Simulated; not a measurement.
# In3Cu: the effect of functional

Crystal: In3Cu.

```xyz
4
Lattice="4.5418 0.0000 0.0000 0.0000 4.5418 0.0000 0.0000 0.0000 4.5418" Properties=species:S:1:pos:R:3 pbc="T T T"
In    2.2709    2.2709    0.0000
In    2.2709    0.0000    2.2709
In    0.0000    2.2709    2.2709
Cu    0.0000    0.0000    0.0000
```

The cell comes from a database or a generator and needn't be the stable form of this composition.

The cell isn't the ideal one: volume scaled by 1.04.

Alike in all runs:

| Item | Value |
| --- | --- |
| Program | unnamed code |
| Task | single point |
| Potentials or basis | built-in PAW |
| k mesh | 6 × 6 × 6 |
| Occupations | fermi-dirac, width 0.05 eV |
| Spin | no spin polarisation |

```csv
functional,cutoff,pressure (GPa)
LDA,420 eV (not typed: the program's choice for these potentials),?
r2SCAN,500 eV (not typed: the program's choice for these potentials),-3.3
PBE,420 eV (not typed: the program's choice for these potentials),-1.1
```

Q: What does the run with functional LDA give?

A: Pressure -6.3 GPa.

Caveats: the PAW data sets come from PBE, with cores solved anew for the run's functional, which leaves a small shift of forces and pressure (some runs).

Wall times with 4 atoms in the input: PBE single point, 4.6 s; LDA single point, 5.5 s; r2SCAN single point, 10 s. They ran on 2 threads of Intel Xeon at 2.5 GHz (Skylake/Cascade Lake). The times give a sense of scale, and aren't a controlled comparison. The hosts were shared, and the program was a development build.
